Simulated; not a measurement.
# TiAl2: a line through an energy map, part 2 of 2

Aim: follow the energy of TiAl₂ (Cmmm, No. 65; 6 atoms in the cell) along one coordinate, stretch along c over the lengths across it, with the other held at volume per atom = 13.30 Å³.

DFT LDA, scalar-relativistic, plane waves, PAW. The steps go on from the part before.

## (6) Grid point (13.30 Å³, 1.027)

The input, input.yaml:

```yaml
crystal:
  lattice:
    - [1.8347141261, -5.6731331823, 0.0]
    - [1.8347141261, 5.6731331823, 0.0]
    - [0.0, 0.0, 3.8348179335]
  atoms:
    - { symbol: Ti, position: [0.6560576955, 0.3439423045, 0.0] }
    - { symbol: Ti, position: [0.3439423045, 0.6560576955, 0.0] }
    - { symbol: Al, position: [0.0, 0.0, 0.0] }
    - { symbol: Al, position: [0.8269820961, 0.1730179039, 0.5] }
    - { symbol: Al, position: [0.1730179039, 0.8269820961, 0.5] }
    - { symbol: Al, position: [0.5, 0.5, 0.5] }
basis:
  ecutwfc: 520.0
kpoints:
  mp_grid: { grid: [12, 12, 12] }
hamiltonian:
  xc: lda
  pseudopotentials: { kind: paw, paw: { folder: soft_1 } }
scf:
  occupations: { method: gaussian, width: 0.15 }
output:
  forces: true
  stress: true
  eigenvalues: true
```

Run with:

```
dft run input.yaml --threads 4 --pin off --max-ram 8192MiB --backend cpu --events-out ev --progress --plain --runs-dir out
```

What it wrote, cut to the lines that bear on the results:

```text
[...]
SCF converged after 7 iterations
Free energy (F): -6954.200759 eV
[...]
E sigma→0 (E₀):  -6954.188425 eV
Entropy (-TS):   -0.024669 eV (-4.111 meV/atom)
Fermi energy:    12.311912 eV
[...]
--- Forces (eV/Å), atoms counted from 1 ---
  atom   1  Ti     0.00000000    -0.26064048     0.00000000
  atom   2  Ti     0.00000000     0.26064048     0.00000000
  atom   3  Al    -0.00000000     0.00000000     0.00000000
  atom   4  Al     0.00000000    -0.24589992     0.00000000
  atom   5  Al     0.00000000     0.24589992     0.00000000
  atom   6  Al     0.00000000     0.00000000     0.00000000
[...]
--- Stress (GPa, compression-positive) ---
       21.936436       0.000000       0.000000
        0.000000      22.452353       0.000000
        0.000000       0.000000      16.220539
  P = ⅓ Tr σ = 20.2031 GPa (202.031 kbar)
--- Band table (eV; the first three rows and the last of 301) ---
  k-point 0: bands = ["-43.3634", "-43.2968", "-20.1082", "-20.1082", "-20.0408", "-20.0389", "-19.8602", "-19.7998", "1.4106", "5.9448", "5.9480", "9.7433", "10.0674", "10.2246", "10.7492", "11.4270", "11.7188", "11.7990", "12.6630", "12.8889", "13.4423", "13.4733", "13.6738", "15.7287"]
[...]
```

Wall time 14 s (4 threads of Arm Neoverse V1, shared host); peak memory 0.82 GiB.

Energy on the map's scale: 107 meV/atom.

## (7) Point (13.30 Å³, 1.055)

input.yaml, as its differences from that of step 6:

```diff
@@ -2,5 +2,5 @@
   lattice:
-    - [1.8347141261, -5.6731331823, 0.0]
-    - [1.8347141261, 5.6731331823, 0.0]
-    - [0.0, 0.0, 3.8348179335]
+    - [1.818453571, -5.6228537989, 0.0]
+    - [1.818453571, 5.6228537989, 0.0]
+    - [0.0, 0.0, 3.9037062058]
   atoms:
```

Run with:

```
dft run input.yaml --threads 4 --pin off --max-ram 8192MiB --backend cpu --events-out ev --progress --plain --runs-dir out
```

What it wrote, cut to the lines that bear on the results:

```text
Warning: <dir> the record states the generating functional pbe (its physics header spells it `PBE`), which answers neither for hamiltonian.xc's functional nor for the lda family's — results may be inconsistent (PPs are generated against a specific XC)
[...]
Warning: RAYON_NUM_THREADS=4 ignored (pool sized by the plan → 4); use --threads N
[...]
[... 4 set-up lines as earlier in the session ...]
[...]
Crystal: 6 atoms, lattice volume = 79.830 Å³
Basis set: ecut = 520 eV, 2137 PW (Γ)
Bands: 24, of which v1, the nominal top of the filled ones, is band 18 counted from 1 (17 counted from 0)
[... 2 set-up lines as earlier in the session ...]
k-points: 301 of 1728
[...]
SCF iter   1: F=—  HF=-6955.024109 eV  |F-HF|=—  |Δ(HF+E_count)|=         —  Δρ=3.82e-2  dr2=1.66e0  ethr=3.10e-3  ⟨swp⟩=6.0  Hψ=32880  notcnv=0
[...]
SCF iter   7: F=-6954.124705 eV  HF=-6954.124705 eV  |F-HF|=2.11e-8  |Δ(HF+E_count)|=   1.46e-7  Δρ=5.52e-6  dr2=2.52e-8  ethr=2.78e-10  ⟨swp⟩=8.5  Hψ=31525  notcnv=0
[...]
SCF converged after 7 iterations
Free energy (F): -6954.124705 eV
[...]
E sigma→0 (E₀):  -6954.112498 eV
Entropy (-TS):   -0.024414 eV (-4.069 meV/atom)
Fermi energy:    12.320525 eV
[...]
--- Forces (eV/Å), atoms counted from 1 ---
  atom   1  Ti    -0.00000000    -0.39969953     0.00000000
  atom   2  Ti     0.00000000     0.39969953    -0.00000000
  atom   3  Al     0.00000000     0.00000000    -0.00000000
  atom   4  Al     0.00000000    -0.28390769     0.00000000
  atom   5  Al    -0.00000000     0.28390769    -0.00000000
  atom   6  Al    -0.00000000     0.00000000     0.00000000
[...]
--- Stress (GPa, compression-positive) ---
       23.749148      -0.000000       0.000000
       -0.000000      24.645706      -0.000000
        0.000000      -0.000000      12.995830
  P = ⅓ Tr σ = 20.4636 GPa (204.636 kbar)
--- Band table (eV; the first three rows and the last of 301) ---
[... band rows left out ...]
[...]
```

Run time: 15 s. Hardware: 4 threads of Arm Neoverse V1, shared host; peak memory 0.82 GiB.

That is 120 meV/atom from the zero.

## (8) Point (13.30 Å³, 1.083)

input.yaml, as its differences from that of step 7:

```diff
@@ -2,5 +2,5 @@
   lattice:
-    - [1.818453571, -5.6228537989, 0.0]
-    - [1.818453571, 5.6228537989, 0.0]
-    - [0.0, 0.0, 3.9037062058]
+    - [1.8023107619, -5.572938499, 0.0]
+    - [1.8023107619, 5.572938499, 0.0]
+    - [0.0, 0.0, 3.9739482501]
   atoms:
```

Run with:

```
dft run input.yaml --threads 4 --pin off --max-ram 8192MiB --backend cpu --events-out ev --progress --plain --runs-dir out
```

What it wrote, cut to the lines that bear on the results:

```text
[...]
SCF converged after 7 iterations
Free energy (F): -6954.001340 eV
[...]
E sigma→0 (E₀):  -6953.989239 eV
Entropy (-TS):   -0.024201 eV (-4.033 meV/atom)
Fermi energy:    12.329379 eV
[...]
--- Forces (eV/Å), atoms counted from 1 ---
  atom   1  Ti     0.00000000    -0.55985766     0.00000000
  atom   2  Ti     0.00000000     0.55985766     0.00000000
  atom   3  Al     0.00000000     0.00000000     0.00000000
  atom   4  Al     0.00000000    -0.32899420     0.00000000
  atom   5  Al     0.00000000     0.32899420     0.00000000
  atom   6  Al    -0.00000000     0.00000000     0.00000000
[...]
--- Stress (GPa, compression-positive) ---
       25.708188       0.000000       0.000000
        0.000000      26.991358       0.000000
        0.000000       0.000000       9.765297
  P = ⅓ Tr σ = 20.8216 GPa (208.216 kbar)
--- Band table (eV; the first three rows and the last of 301) ---
  k-point 0: bands = ["-43.3596", "-43.2790", "-20.1258", "-20.1138", "-20.0462", "-20.0253", "-19.8197", "-19.7572", "1.3966", "6.0207", "6.0492", "9.5730", "9.6608", "10.2598", "11.0519", "11.0628", "11.8610", "11.9453", "12.6647", "12.7549", "13.4824", "13.6436", "13.9145", "15.5935"]
[...]
```

It took 15 s on 4 threads of Arm Neoverse V1, shared host; peak memory 0.82 GiB.

On the map this point reads 140 meV/atom.

## (9) Variant: mp_grid.grid [6, 6, 6], xc rpbe, hubbard.sites [{species: Ti, l: d, u_eff: 2.0}], hubbard.double_counting fll, ecutwfc left out

input.yaml, as its differences from that of step 8:

```diff
@@ -12,9 +12,8 @@
     - { symbol: Al, position: [0.5, 0.5, 0.5] }
-basis:
-  ecutwfc: 520.0
 kpoints:
-  mp_grid: { grid: [12, 12, 12] }
+  mp_grid: { grid: [6, 6, 6] }
 hamiltonian:
-  xc: lda
+  xc: rpbe
   pseudopotentials: { kind: paw, paw: { folder: soft_1 } }
+  hubbard: { sites: [{ species: Ti, l: d, u_eff: 2.0 }], double_counting: fll }
 scf:
@@ -23,3 +22,3 @@
   forces: true
+  eigenvalues: true
   stress: true
-  eigenvalues: true
```

Run with:

```
dft run input.yaml --threads 4 --pin off --max-ram 8192MiB --backend cpu --events-out ev --progress --plain --runs-dir out
```

What it wrote, cut to the lines that bear on the results:

```text
Warning: RAYON_NUM_THREADS=4 ignored (pool sized by the plan → 4); use --threads N
Ti: projections on atomic orbitals take those of the free atom [Ne] 3s2 3p6 3d2 4s2, of charge +0.00 (hamiltonian.pseudopotentials.projection_atoms); the dataset's partial waves leave at most 4.5e-7 of an orbital's norm unspanned inside its sphere
Al: projections on atomic orbitals take those of the free atom [Ne] 3s2 3p1, of charge +0.00 (hamiltonian.pseudopotentials.projection_atoms); the dataset's partial waves leave at most 3.3e-8 of an orbital's norm unspanned inside its sphere
[...]
[... 3 set-up lines as earlier in the session ...]
Functional definition: RPBE
[...]
Crystal: 6 atoms, lattice volume = 79.830 Å³
[...]
SCF iter   8: F=-7166.356334 eV  HF=-7166.356334 eV  |F-HF|=2.90e-8  |Δ(HF+E_count)|=   2.75e-8  Δρ=5.59e-6  dr2=3.57e-8  ethr=2.78e-10  ⟨swp⟩=8.3  Hψ=4849  notcnv=0
[...]
SCF converged after 8 iterations
Free energy (F): -7166.356334 eV
[...]
E sigma→0 (E₀):  -7166.343591 eV
Entropy (-TS):   -0.025487 eV (-4.248 meV/atom)
Fermi energy:    12.817562 eV
[...]
--- Forces (eV/Å), atoms counted from 1 ---
  atom   1  Ti     0.00000000    -0.73788822     0.00000000
  atom   2  Ti     0.00000000     0.73788822     0.00000000
  atom   3  Al     0.00000000     0.00000000     0.00000000
  atom   4  Al     0.00000000    -0.48067046     0.00000000
  atom   5  Al     0.00000000     0.48067046     0.00000000
  atom   6  Al    -0.00000000     0.00000000     0.00000000
[...]
--- Stress (GPa, compression-positive) ---
       39.576988       0.000000       0.000000
        0.000000      40.081803       0.000000
        0.000000       0.000000      23.831510
  P = ⅓ Tr σ = 34.4968 GPa (344.968 kbar)
--- Band table (eV; the first three rows and the last of 52) ---
[... band rows left out ...]
[...]
Occupation matrices written to <dir>
```

Wall time 2.5 s (4 threads of Arm Neoverse V1, shared host); peak memory 0.5 GiB.

```tsv
run	ending	energy change	pressure (GPa)	gap (eV)	force (eV/Å)	cycles	time
step 8	converged	-	20.8	0.00	0.56	7	15 s
variant	converged	not comparable	34.5	0.00	0.74	8	2.5 s
```

A change of functional puts the total energy on another scale; the pressure goes from 20.8 to 34.5 GPa and the largest force goes from 0.56 to 0.74 eV/Å. The k-point mesh, Hubbard U and cutoff changed too. Cost: 8 SCF cycles against 7, 2.5 s against 15 s.

## (10) Results

What follows sums up all 2 parts.

```
stretch along c over the lengths across it, relative to the relaxed cell  step  energy (meV/atom)  slope (meV/atom per unit)  pressure (GPa)  largest force on an atom (eV/Å)
                                                                   0.923     3                127                       −682           19.89                             0.08
                                                                   0.948     4                113                       −462           19.89                             0.12
                                                                   0.974     5                104                       −213           19.93                             0.17
                                                                   1.000     –                102                         53           20.03                             0.21
                                                                   1.027     6                107                        322           20.20                             0.26
                                                                   1.055     7                120                        588           20.46                             0.40
                                                                   1.083     8                140                        847           20.82                             0.56
```

Energies count from the relaxed crystal. Rows without a step come from runs not printed here or follow by symmetry. Slopes come from the forces (and the stress, where the cell changes), not from differences of energies.

```tsv
run	outcome
step 9, run with mp_grid.grid [6, 6, 6], xc rpbe, hubbard.sites [{species: Ti, l: d, u_eff: 2.0}], hubbard.double_counting fll, ecutwfc left out (against step 8)	converged; the pressure goes from 20.8 to 34.5 GPa; the largest force goes from 0.56 to 0.74 eV/Å
```

In words: The lowest point of the line is at 1.000, 102 meV/atom from the zero. A fit to energies and slopes at the lowest point and its two neighbours puts the minimum at 0.9947, with a curvature of about 10000 meV/atom per (unit)². The highest point computed, at 1.083, lies 38 meV/atom above the lowest. This is one cut through a surface in two coordinates; the map's lowest point lies off it.
